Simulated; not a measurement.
# CH₉BN₂Si: one molecule under many settings

How do the results and run time of CH₉BN₂Si respond when the settings are drawn wide?

The runs use an electronic-structure code, Gaussian basis; the settings change from run to run.

## (1) The geometry

The geometry comes from an earlier relaxation with PBE0-D4 in a triple-zeta def2 set; it is a stationary point, not always the lowest conformer.

SMILES `CB[SiH](N)N`, 14 atoms, charge 0, spin multiplicity 1.

Atoms are counted from 1 here; the program's logs count them from 0.

Bond lengths: C1–B2 1.556 Å, C1–H6 1.093 Å, C1–H7 1.092 Å, C1–H8 1.105 Å, B2–Si3 2.021 Å, B2–H9 1.204 Å, Si3–N4 1.719 Å, Si3–N5 1.730 Å, Si3–H10 1.498 Å, N4–H11 1.007 Å, N4–H12 1.006 Å, N5–H13 1.007 Å, N5–H14 1.008 Å. Angles: B2–C1–H6 114.5°, B2–C1–H7 116.2°, B2–C1–H8 103.5°, H6–C1–H7 109.9°, H6–C1–H8 104.9°, H7–C1–H8 106.7°, C1–B2–Si3 125.0°, C1–B2–H9 117.3°, Si3–B2–H9 117.7°, B2–Si3–N4 108.1°, B2–Si3–N5 112.3°, B2–Si3–H10 111.5°, N4–Si3–N5 107.6°, N4–Si3–H10 114.8°, N5–Si3–H10 102.4°, Si3–N4–H11 122.1°, Si3–N4–H12 120.7°, H11–N4–H12 111.8° and more.

## (2) wB97X-V/def2-mTZVP

This run has the search for lower states set to off.

Contents of in.yaml:

```yaml
crystal:
  periodic: [false, false, false]
  atoms:
    - {symbol: C, position_ang: [-1.658516, 0.966380, 0.961776]}
    - {symbol: B, position_ang: [-0.524654, 1.154627, -0.086818]}
    - {symbol: Si, position_ang: [0.673023, -0.319537, -0.776426]}
    - {symbol: N, position_ang: [-0.042424, -1.826829, -0.362564]}
    - {symbol: N, position_ang: [2.248235, -0.273610, -0.063306]}
    - {symbol: H, position_ang: [-1.789915, 1.810326, 1.644415]}
    - {symbol: H, position_ang: [-1.643309, 0.031028, 1.524684]}
    - {symbol: H, position_ang: [-2.577315, 0.952603, 0.348109]}
    - {symbol: H, position_ang: [-0.337779, 2.268181, -0.504517]}
    - {symbol: H, position_ang: [0.974730, -0.145805, -2.233598]}
    - {symbol: H, position_ang: [0.361584, -2.705385, -0.643775]}
    - {symbol: H, position_ang: [-1.034963, -1.901206, -0.217025]}
    - {symbol: H, position_ang: [2.980386, 0.262454, -0.499837]}
    - {symbol: H, position_ang: [2.358017, -0.302427, 0.937782]}
basis:
  gaussian: {orbitals: def2-mTZVP}
hamiltonian: {xc: {name: wB97X-V}}
scf: {lower_state_search: off}
```

The run is started by

```
dft run in.yaml --threads 4 --pin off --events-out ev --progress --plain --max-ram 10444MiB
```

Log:

```text
Functional definition: wB97X-V
  name "wB97X-V"
  cite "Mardirossian & Head-Gordon, Phys. Chem. Chem. Phys. 16, 9904 (2014) doi:10.1039/C3CP54374A"
  cite "Becke, J. Chem. Phys. 107, 8554 (1997) doi:10.1063/1.475007"
  cite "Vydrov & Van Voorhis, J. Chem. Phys. 133, 244103 (2010) doi:10.1063/1.3521275"
  parameter omega = 0.3/bohr
  parameter cx = 0.167
  parameter cx1 = 0.603
  parameter cx2 = 1.194
  parameter css0 = 0.556
  parameter css1 = -0.257
  parameter cos0 = 1.219
  parameter cos1 = -1.850
  parameter b = 6.0
  parameter c = 0.01
  exchange = spin_sum(e_x_unif_sr(omega)*poly(b97_u_x, 1 - cx, cx1, cx2)) + cx*exact_x_sr(omega) + exact_x_lr(omega)
  correlation = spin_sum(e_c_pw_same_spin*poly(b97_u_same, css0, css1))
      + integral(e_c_pw_opposite_spin*poly(b97_u_opposite, cos0, cos1)) + vv10(b, c)
these checks for a lower state are left out or cut short: stability, starts, cluster_reference, orbital_swaps, neighbouring_geometries, increment
1253 factors; their error is unknown
371 factors; integrals over basis functions are off by at most 6.7e-6 eV
mean field evaluation 1: about -12707.8705 eV, gradient 7.1e1 eV
mean field evaluation 2: about -12709.6760 eV, gradient 6.3e1 eV
mean field evaluation 4: about -12717.3688 eV, gradient 2.0e0 eV
mean field evaluation 8: about -12717.3908 eV, gradient 1.1e-1 eV
mean field evaluation 16: about -12717.3974 eV, gradient 4.4e-4 eV
mean field -12717.39736722 eV, -467.3557330838 hartree, gradient 6.2e-6 eV, S^2 0.000000; 0 other end points of the search recorded, 0 dependent functions left out
reference -12717.39736485 eV, -467.3557329966 hartree; 24, 24 occupied and 101, 101 virtual orbitals, 1253 factors
Total energy: -12717.39736485 eV, -467.3557329966 hartree
Checks for a lower state left out: stability, starts, cluster_reference, orbital_swaps, neighbouring_geometries, increment
```

Wall time 6.5 s (4 threads, shared host).

## (3) CCSD/6-31G*

Set apart from the defaults: correlated electrons set to all.

in.yaml, as its differences from that of step 2:

```diff
@@ -18,4 +18,4 @@
 basis:
-  gaussian: {orbitals: def2-mTZVP}
-hamiltonian: {xc: {name: wB97X-V}}
-scf: {lower_state_search: off}
+  gaussian: {orbitals: "6-31G*"}
+hamiltonian: {xc: {name: HF}}
+correlation: {method: ccsd, electrons: all}
```

The command is unchanged.

Log:

```text
Functional definition: HF
  name "HF"
  cite "Fock, Z. Phys. 61, 126 (1930) doi:10.1007/BF01340294"
  parent pbe
  exchange = exact_x
  correlation = 0
1010 factors; integrals over basis functions are off by at most 8.8e-4 eV
mean field evaluation 1: about -12665.9270 eV, gradient 4.4e1 eV
mean field evaluation 2: about -12665.9879 eV, gradient 4.4e1 eV
mean field evaluation 4: about -12670.4419 eV, gradient 3.7e0 eV
mean field evaluation 8: about -12670.4951 eV, gradient 1.7e-1 eV
mean field evaluation 16: about -12670.4094 eV, gradient 6.2e-1 eV
mean field -12670.49523863 eV, -465.6321116497 hartree, gradient 5.1e-6 eV, S^2 0.000000; 0 other end points of the search recorded, 0 dependent functions left out
reference -12670.49523863 eV, -465.6321116497 hartree; 24, 24 occupied and 73, 73 virtual orbitals, 1010 factors
second order -17.41588536 eV of doubles, -0.00000000 eV of singles
cycle   1  -18.41254279 eV  change    -1.0e0 eV  update   9.3e-2
cycle   2  -18.91848092 eV  change   -5.1e-1 eV  update   2.8e-2
cycle   3  -19.00856701 eV  change   -9.0e-2 eV  update   1.4e-2
cycle   4  -19.00927467 eV  change   -7.1e-4 eV  update   4.2e-3
cycle   5  -19.00748949 eV  change    1.8e-3 eV  update   2.5e-3
cycle   6  -19.00764656 eV  change   -1.6e-4 eV  update   1.1e-3
cycle   7  -19.00742107 eV  change    2.3e-4 eV  update   5.1e-4
cycle   8  -19.00740027 eV  change    2.1e-5 eV  update   2.2e-4
cycle   9  -19.00747732 eV  change   -7.7e-5 eV  update   8.5e-5
cycle  10  -19.00745574 eV  change    2.2e-5 eV  update   3.8e-5
Total energy: -12689.50269437 eV, -466.3306227643 hartree
```

Wall time 15 s (4 threads, shared host); peak memory 0.6 GiB.

T1 0.009.

## (4) PBE0-DH/6-31++G**

in.yaml, as its differences from that of step 3:

```diff
@@ -18,4 +18,4 @@
 basis:
-  gaussian: {orbitals: "6-31G*"}
-hamiltonian: {xc: {name: HF}}
-correlation: {method: ccsd, electrons: all}
+  gaussian: {orbitals: "6-31++G**"}
+hamiltonian: {xc: {name: PBE0-DH}}
+output: {forces: true}
```

The command is unchanged.

Log:

```text
Functional definition: PBE0-DH
  name "PBE0-DH"
  cite "Brémond & Adamo, J. Chem. Phys. 135, 024106 (2011) doi:10.1063/1.3604569"
  cite "Perdew, Burke & Ernzerhof, Phys. Rev. Lett. 77, 3865 (1996) doi:10.1103/PhysRevLett.77.3865"
  parameter a = 1/2
  parameter c = 1/8
  exchange = (1 - a)*pbe_x + a*exact_x
  correlation = (1 - c)*pbe_c + c*(mp2_os + mp2_ss)
1388 factors; integrals over basis functions are off by at most 1.5e-3 eV
mean field evaluation 1: about -12693.5211 eV, gradient 7.6e1 eV
mean field evaluation 2: about -12693.9558 eV, gradient 7.6e1 eV
mean field evaluation 4: about -12705.6098 eV, gradient 7.2e0 eV
mean field evaluation 8: about -12705.7632 eV, gradient 4.5e-1 eV
mean field evaluation 16: about -12705.7637 eV, gradient 2.5e-4 eV
mean field -12705.76374771 eV, -466.9282054525 hartree, gradient 3.3e-6 eV, S^2 0.000000; 0 other end points of the search recorded, 0 dependent functions left out
9 core orbitals not correlated: weight in the atoms' cores, before any rotation towards them, 1.000 or more for the frozen orbitals, at most 0.000 for the correlated occupied ones
reference -12705.76379858 eV, -466.9282073219 hartree; 15, 15 occupied and 129, 129 virtual orbitals, 1388 factors
second order -22.75839124 eV of doubles, -0.00000000 eV of singles
the calculation of the forces begins
Total energy: -12708.60859749 eV, -467.0327517534 hartree
Atom 0 at    -1.658516     0.966380     0.961776 Å, force    -0.199847    -0.018686     0.061819 eV/Å
Atom 1 at    -0.524654     1.154627    -0.086818 Å, force     0.050622     0.126762    -0.034855 eV/Å
Atom 2 at     0.673023    -0.319537    -0.776426 Å, force    -0.016192     0.198603    -0.275614 eV/Å
Atom 3 at    -0.042424    -1.826829    -0.362564 Å, force    -0.146254    -0.247790     0.021552 eV/Å
Atom 4 at     2.248235    -0.273610    -0.063306 Å, force     0.215221     0.076018     0.128330 eV/Å
Atom 5 at    -1.789915     1.810326     1.644415 Å, force     0.027132    -0.061495    -0.042020 eV/Å
Atom 6 at    -1.643309     0.031028     1.524684 Å, force     0.007346     0.068824    -0.027206 eV/Å
Atom 7 at    -2.577315     0.952603     0.348109 Å, force     0.072764    -0.000886     0.053642 eV/Å
Atom 8 at    -0.337779     2.268181    -0.504517 Å, force    -0.014930    -0.065689     0.017069 eV/Å
Atom 9 at     0.974730    -0.145805    -2.233598 Å, force    -0.026360    -0.022509     0.101626 eV/Å
Atom 10 at     0.361584    -2.705385    -0.643775 Å, force    -0.015640     0.047414     0.032822 eV/Å
Atom 11 at    -1.034963    -1.901206    -0.217025 Å, force     0.051897    -0.021837     0.000932 eV/Å
Atom 12 at     2.980386     0.262454    -0.499837 Å, force    -0.022573    -0.053192     0.023918 eV/Å
Atom 13 at     2.358017    -0.302427     0.937782 Å, force     0.016814    -0.025536    -0.062013 eV/Å
Dipole moment:    -0.145745    -0.003295     0.142323 e Å
```

Wall time 19 s (4 threads, shared host); peak memory 0.55 GiB.

Largest force 0.340 eV/Å, dipole 0.98 D.

## (5) B3LYP/aug-cc-pVTZ

This run has coordinates scaled by 0.96, D4 dispersion.

Contents of in.yaml:

```yaml
crystal:
  periodic: [false, false, false]
  atoms:
    - {symbol: C, position_ang: [-1.592175, 0.927725, 0.923305]}
    - {symbol: B, position_ang: [-0.503667, 1.108442, -0.083346]}
    - {symbol: Si, position_ang: [0.646102, -0.306755, -0.745369]}
    - {symbol: N, position_ang: [-0.040727, -1.753756, -0.348062]}
    - {symbol: N, position_ang: [2.158305, -0.262665, -0.060774]}
    - {symbol: H, position_ang: [-1.718318, 1.737913, 1.578638]}
    - {symbol: H, position_ang: [-1.577577, 0.029786, 1.463697]}
    - {symbol: H, position_ang: [-2.474222, 0.914499, 0.334185]}
    - {symbol: H, position_ang: [-0.324267, 2.177453, -0.484336]}
    - {symbol: H, position_ang: [0.935740, -0.139973, -2.144254]}
    - {symbol: H, position_ang: [0.347121, -2.597169, -0.618024]}
    - {symbol: H, position_ang: [-0.993564, -1.825158, -0.208344]}
    - {symbol: H, position_ang: [2.861170, 0.251956, -0.479843]}
    - {symbol: H, position_ang: [2.263696, -0.290330, 0.900270]}
basis:
  gaussian: {orbitals: aug-cc-pVTZ}
hamiltonian: {xc: {name: B3LYP}, dispersion: d4}
output: {forces: true}
```

Same command.

Log:

```text
Functional definition: B3LYP
  name "B3LYP"
  cite "Stephens, Devlin, Chabalowski & Frisch, J. Phys. Chem. 98, 11623 (1994) doi:10.1021/j100096a001"
  cite "Becke, Phys. Rev. A 38, 3098 (1988) doi:10.1103/PhysRevA.38.3098"
  cite "Lee, Yang & Parr, Phys. Rev. B 37, 785 (1988) doi:10.1103/PhysRevB.37.785"
  cite "Vosko, Wilk & Nusair, Can. J. Phys. 58, 1200 (1980) doi:10.1139/p80-159"
  parameter a0 = 0.2
  parameter ax = 0.72
  parameter ac = 0.81
  exchange = (1 - a0 - ax)*slater_x + ax*b88_x + a0*exact_x
  correlation = (1 - ac)*vwn_rpa_c + ac*lyp_c
1764 factors; their error is unknown
mean field evaluation 1: about -12698.4595 eV, gradient 1.1e2 eV
mean field evaluation 2: about -12660.9537 eV, gradient 1.6e2 eV
mean field evaluation 4: about -12720.9762 eV, gradient 1.2e1 eV
mean field evaluation 8: about -12721.2933 eV, gradient 3.1e-1 eV
mean field evaluation 16: about -12721.2952 eV, gradient 3.2e-4 eV
mean field -12721.29524973 eV, -467.4989776241 hartree, gradient 1.7e-5 eV, S^2 0.000000; 0 other end points of the search recorded, 0 dependent functions left out
the calculation of the forces begins
reference -12721.29561527 eV, -467.4989910574 hartree; 24, 24 occupied and 417, 417 virtual orbitals, 1764 factors
Total energy: -12721.75948000 eV, -467.5160377718 hartree
Atom 0 at    -1.592175     0.927725     0.923305 Å, force     0.104980    -0.036971     0.358617 eV/Å
Atom 1 at    -0.503667     1.108442    -0.083346 Å, force     0.414914     0.212710    -0.516502 eV/Å
Atom 2 at     0.646102    -0.306755    -0.745369 Å, force    -0.665933     1.138917    -1.045182 eV/Å
Atom 3 at    -0.040727    -1.753756    -0.348062 Å, force    -0.033371    -0.430602     0.708263 eV/Å
Atom 4 at     2.158305    -0.262665    -0.060774 Å, force     0.641196    -0.688204    -0.028146 eV/Å
Atom 5 at    -1.718318     1.737913     1.578638 Å, force    -0.237816     1.211084     1.011028 eV/Å
Atom 6 at    -1.577577     0.029786     1.463697 Å, force    -0.028572    -1.359154     0.845933 eV/Å
Atom 7 at    -2.474222     0.914499     0.334185 Å, force    -1.278913    -0.014612    -0.841994 eV/Å
Atom 8 at    -0.324267     2.177453    -0.484336 Å, force     0.178479     1.042471    -0.380064 eV/Å
Atom 9 at     0.935740    -0.139973    -2.144254 Å, force     0.213174     0.147462    -1.182351 eV/Å
Atom 10 at     0.347121    -2.597169    -0.618024 Å, force     0.819941    -1.879985    -0.500145 eV/Å
Atom 11 at    -0.993564    -1.825158    -0.208344 Å, force    -2.058466    -0.244205     0.376822 eV/Å
Atom 12 at     2.861170     0.251956    -0.479843 Å, force     1.610882     1.035206    -0.881837 eV/Å
Atom 13 at     2.263696    -0.290330     0.900270 Å, force     0.319504    -0.134115     2.075558 eV/Å
Dipole moment:    -0.108164    -0.057363     0.170516 e Å
```

Wall time 36 s (4 threads, shared host); peak memory 2.3 GiB.

Largest force 2.111 eV/Å, dipole 1.01 D.

## (6) SPW92/6-31G*

Set apart from the defaults: the search for lower states set to light.

Contents of in.yaml:

```yaml
crystal:
  periodic: [false, false, false]
  atoms:
    - {symbol: C, position_ang: [-1.658516, 0.966380, 0.961776]}
    - {symbol: B, position_ang: [-0.524654, 1.154627, -0.086818]}
    - {symbol: Si, position_ang: [0.673023, -0.319537, -0.776426]}
    - {symbol: N, position_ang: [-0.042424, -1.826829, -0.362564]}
    - {symbol: N, position_ang: [2.248235, -0.273610, -0.063306]}
    - {symbol: H, position_ang: [-1.789915, 1.810326, 1.644415]}
    - {symbol: H, position_ang: [-1.643309, 0.031028, 1.524684]}
    - {symbol: H, position_ang: [-2.577315, 0.952603, 0.348109]}
    - {symbol: H, position_ang: [-0.337779, 2.268181, -0.504517]}
    - {symbol: H, position_ang: [0.974730, -0.145805, -2.233598]}
    - {symbol: H, position_ang: [0.361584, -2.705385, -0.643775]}
    - {symbol: H, position_ang: [-1.034963, -1.901206, -0.217025]}
    - {symbol: H, position_ang: [2.980386, 0.262454, -0.499837]}
    - {symbol: H, position_ang: [2.358017, -0.302427, 0.937782]}
basis:
  gaussian: {orbitals: "6-31G*"}
hamiltonian: {xc: {name: SPW92}}
scf: {lower_state_search: light}
```

The command is unchanged.

Log:

```text
Functional definition: SPW92
  name "SPW92"
  cite "Dirac, Proc. Camb. Phil. Soc. 26, 376 (1930) doi:10.1017/S0305004100016108"
  cite "Slater, Phys. Rev. 81, 385 (1951) doi:10.1103/PhysRev.81.385"
  cite "Perdew & Wang, Phys. Rev. B 45, 13244 (1992) doi:10.1103/PhysRevB.45.13244"
  exchange = slater_x
  correlation = pw_c
1278 factors; their error is unknown
mean field evaluation 1: about -12622.7137 eV, gradient 9.7e1 eV
mean field evaluation 2: about -12551.4477 eV, gradient 1.7e2 eV
mean field evaluation 4: about -12641.9245 eV, gradient 1.2e1 eV
mean field evaluation 8: about -12642.2788 eV, gradient 1.5e-1 eV
mean field evaluation 16: about -12642.1985 eV, gradient 4.9e-4 eV
mean field -12642.19847904 eV, -464.5922249148 hartree, gradient 3.5e-5 eV, S^2 0.000000; 0 other end points of the search recorded, 0 dependent functions left out
reference -12642.19851046 eV, -464.5922260693 hartree; 24, 24 occupied and 73, 73 virtual orbitals, 1278 factors
Total energy: -12642.19851046 eV, -464.5922260693 hartree
```

It took 2.3 s on 4 threads, shared host.

## (7) PBEsol/pcseg-2

This run has unrestricted orbitals, D3(BJ) dispersion, the search for lower states set to full.

in.yaml, as its differences from that of step 6:

```diff
@@ -18,4 +18,5 @@
 basis:
-  gaussian: {orbitals: "6-31G*"}
-hamiltonian: {xc: {name: SPW92}}
-scf: {lower_state_search: light}
+  gaussian: {orbitals: pcseg-2}
+magnetization: {spin_polarized: true, initial_magnetization: 0}
+hamiltonian: {xc: {name: PBEsol}, dispersion: d3bj}
+scf: {lower_state_search: full}
```

Launched as before.

Log:

```text
Functional definition: PBEsol
  name "PBEsol"
  cite "Perdew et al., Phys. Rev. Lett. 100, 136406 (2008) doi:10.1103/PhysRevLett.100.136406"
  cite "Perdew, Burke & Ernzerhof, Phys. Rev. Lett. 77, 3865 (1996) doi:10.1103/PhysRevLett.77.3865"
  parent pbesol
  exchange = pbesol_x
  correlation = pbesol_c
1368 factors; their error is unknown
mean field evaluation 1: about -12650.0757 eV, gradient 8.0e1 eV
mean field evaluation 2: about -12565.0403 eV, gradient 1.4e2 eV
mean field evaluation 4: about -12674.7250 eV, gradient 1.4e1 eV
mean field evaluation 8: about -12675.6749 eV, gradient 1.5e-1 eV
mean field evaluation 16: about -12675.5980 eV, gradient 7.0e-3 eV
mean field evaluation 32: about -12627.2255 eV, gradient 7.2e1 eV
mean field -12675.59803277 eV, -465.8196358752 hartree, gradient 1.2e-5 eV, S^2 0.000000; 0 other end points of the search recorded, 0 dependent functions left out
reference -12675.59809276 eV, -465.8196380799 hartree; 24, 24 occupied and 256, 256 virtual orbitals, 1368 factors
Total energy: -12675.71664659 eV, -465.8239948527 hartree
```

Wall time 24 s (4 threads, shared host); peak memory 0.58 GiB.

⟨S²⟩ 0.000.

## (8) BHLYP/6-31G*

This run has multiplicity 3, atoms shaken by 0.08 Å, density fitting with def2-universal-jkfit, D3(BJ) with three-body dispersion.

Contents of in.yaml:

```yaml
crystal:
  periodic: [false, false, false]
  atoms:
    - {symbol: C, position_ang: [-1.693543, 0.996168, 0.875729]}
    - {symbol: B, position_ang: [-0.556068, 1.119455, -0.106193]}
    - {symbol: Si, position_ang: [0.728912, -0.301884, -0.783849]}
    - {symbol: N, position_ang: [0.071878, -1.846211, -0.332950]}
    - {symbol: N, position_ang: [2.371015, -0.340019, -0.085960]}
    - {symbol: H, position_ang: [-1.796173, 1.861005, 1.624277]}
    - {symbol: H, position_ang: [-1.753354, -0.065469, 1.590280]}
    - {symbol: H, position_ang: [-2.566825, 0.918160, 0.397166]}
    - {symbol: H, position_ang: [-0.323835, 2.304473, -0.564182]}
    - {symbol: H, position_ang: [0.831458, -0.223997, -2.217130]}
    - {symbol: H, position_ang: [0.537630, -2.821235, -0.666481]}
    - {symbol: H, position_ang: [-1.089145, -1.832624, -0.286574]}
    - {symbol: H, position_ang: [3.053585, 0.302520, -0.657374]}
    - {symbol: H, position_ang: [2.453968, -0.305313, 0.973269]}
basis:
  gaussian: {orbitals: "6-31G*", fitting: {mean_field: def2-universal-jkfit}}
magnetization: {spin_polarized: true, initial_magnetization: 2}
hamiltonian: {xc: {name: BHLYP}, dispersion: d3bjatm}
```

Same command.

Log:

```text
Functional definition: BHLYP
  name "BHLYP"
  cite "Becke, J. Chem. Phys. 98, 1372 (1993) doi:10.1063/1.464304"
  cite "Becke, Phys. Rev. A 38, 3098 (1988) doi:10.1103/PhysRevA.38.3098"
  cite "Lee, Yang & Parr, Phys. Rev. B 37, 785 (1988) doi:10.1103/PhysRevB.37.785"
  parameter a = 0.5
  exchange = (1 - a)*b88_x + a*exact_x
  correlation = lyp_c
594 factors; integrals over basis functions are off by at most 7.5e-2 eV
mean field evaluation 1: about -12701.4986 eV, gradient 4.3e1 eV
mean field evaluation 2: about -12699.8996 eV, gradient 4.7e1 eV
mean field evaluation 4: about -12709.5543 eV, gradient 2.3e0 eV
mean field evaluation 8: about -12709.5952 eV, gradient 1.4e-1 eV
mean field evaluation 16: about -12709.5959 eV, gradient 5.3e-4 eV
mean field -12709.59594563 eV, -467.0690361284 hartree, gradient 6.7e-5 eV, S^2 2.011388; 0 other end points of the search recorded, 0 dependent functions left out
reference -12709.59611866 eV, -467.0690424872 hartree; 25, 23 occupied and 72, 74 virtual orbitals, 594 factors
Total energy: -12709.98439154 eV, -467.0833112522 hartree
```

It took 4.3 s on 4 threads, shared host.

⟨S²⟩ 2.011.

[end of part 1 of 2]
